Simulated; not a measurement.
The system is ZrB.

```
CELL_PARAMETERS angstrom
0.00000 2.32500 2.32500
2.32500 0.00000 2.32500
2.32500 2.32500 0.00000
ATOMIC_POSITIONS crystal
Zr 0.00000 0.00000 0.00000
B 0.50000 0.50000 0.50000
```

- Program: an electronic-structure code
- Task: relaxation of cell and atoms
- Functional: HSE03
- Potentials or basis: built-in PAW
- Cutoff: 420 eV (not typed: the program's choice for these potentials)
- k mesh: 5 × 5 × 5
- Occupations: fermi-dirac, width 0.05 eV
- Spin: no spin polarisation

At the start: volume 12.57 Å³/atom.

Task: How do energy, volume and symmetry change on relaxing?

Result: It ends after 7 steps and the volume is 14.67 Å³/atom (+16.7 %); space group Fm-3m (No. 225, to 0.05 Å).

The path:
```tsv
step	energy change (eV)	largest force (eV/Å)	volume (Å³)
1	0.0000	0.0000	25.14
2	-0.3981	0.0000	28.92
3	-0.4006	0.0000	29.23
4	-0.4007	0.0000	29.31
5	-0.4045	0.0000	29.31
6	-0.4045	0.0000	29.33
7	-0.4045	0.0000	29.33
```

Final structure:
```
Zr B
1.0
     0.00000    2.44775    2.44775
     2.44775    0.00000    2.44775
     2.44775    2.44775    0.00000
Zr B
1 1
Direct
  0.00000 0.00000 0.00000
  0.50000 0.50000 0.50000
```

Caveat: the k mesh is coarse (spacing up to 0.47 Å⁻¹), so the values aren't converged, least of all with exact exchange; the volume moved by over 15 %; the plane-wave basis is chosen anew once the cell has moved, so the energies of steps on either side of that aren't comparable; the volume moved by +17 % from the deposited cell, more than functionals usually miss; the PAW data sets come from PBE, with cores solved anew for the run's functional, which leaves a small shift of forces and pressure.

The HSE03 cell relaxation behind this (2 atoms in its input) took 41 s of wall time on one NVIDIA H100 GPU, with 2 threads of AMD EPYC 7R13 (Zen 3). The host was shared, so the time is rough. The program was a development build.
